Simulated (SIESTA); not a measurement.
**Si under changes of volume**

One of the cells (21.259 Å³/atom); the others are scaled copies at fixed shape and fractional positions:

```
CELL_PARAMETERS angstrom
-3.32544 3.32544 1.92239
3.32544 -3.32544 1.92239
3.32544 3.32544 -1.92239
ATOMIC_POSITIONS crystal
Si 0.82120 0.17880 0.00000
Si 0.17880 0.82120 0.00000
Si 0.82120 0.82120 0.64240
Si 0.17880 0.17880 0.35760
```

This isn't the form of Si at room conditions, which is diamond.

| Property | Result |
| --- | --- |
| Program | SIESTA 5.4.2 |
| Functional | PBEsol |
| Potentials or basis | PseudoDojo 0.4 standard (PBEsol files) |
| Basis | DZP (energy shift 0.003 Ry) |
| Grid cutoff | 500 Ry |
| Energy shift | 0.003 Ry |
| k mesh | 8 × 8 × 8 |
| Occupations | fermi-dirac, width 0.05 eV |
| Spin | no spin polarisation |

| volume (Å³/atom) | energy over the lowest point (meV/atom) | pressure (GPa) | gap on the mesh (eV) | largest force (eV/Å) |
| --- | --- | --- | --- | --- |
| 19.983 | ? | ? | ? | ? |
| 20.409 | 14.16 | 4.7 | 0.12 | 0.048 |
| 20.834 | 4.51 | 2.6 | 0.16 | 0.019 |
| 21.259 | 0.00 | 0.8 | 0.16 | 0.013 |
| 21.684 | 0.15 | -0.9 | 0.16 | 0.043 |
| 22.109 | 4.49 | -2.4 | 0.16 | 0.068 |
| 22.534 | 12.59 | -3.7 | 0.16 | 0.090 |

What does the run at 19.983 Å³/atom give?

Energy over the lowest point 29.55 meV/atom; pressure 7.0 GPa; gap on the mesh 0.05 eV; largest force 0.081 eV/Å.

Worked out: A Birch-Murnaghan fit of order 3 (a polynomial in V^(-2/3)) to the other rows has its minimum at 21.46 Å³/atom with B0 = V·E''(V) = 84 GPa and B' = 4.3 at fixed shape and positions, which overstates the stiffness. It gives 29.59 meV/atom at 19.983 Å³/atom, against the run's 29.55, and -dE/dV = 7.0 GPa, against 7.0.

Energies are extrapolated to zero smearing.

Caveats: the basis of atomic orbitals isn't converged, which shifts pressures, moduli and gaps.

A mesh can miss the band edges.

Time and hardware: 7 timed runs behind this (PBEsol single point; inputs of 4 atoms) needed 63 to 82 s of wall time each (median 71 s), on one thread of Intel Xeon 6975P-C (Granite Rapids). Launch command of the longest: `siesta Si.fdf > Si.out 2>&1`. The hosts were shared with other jobs, which can slow a run.
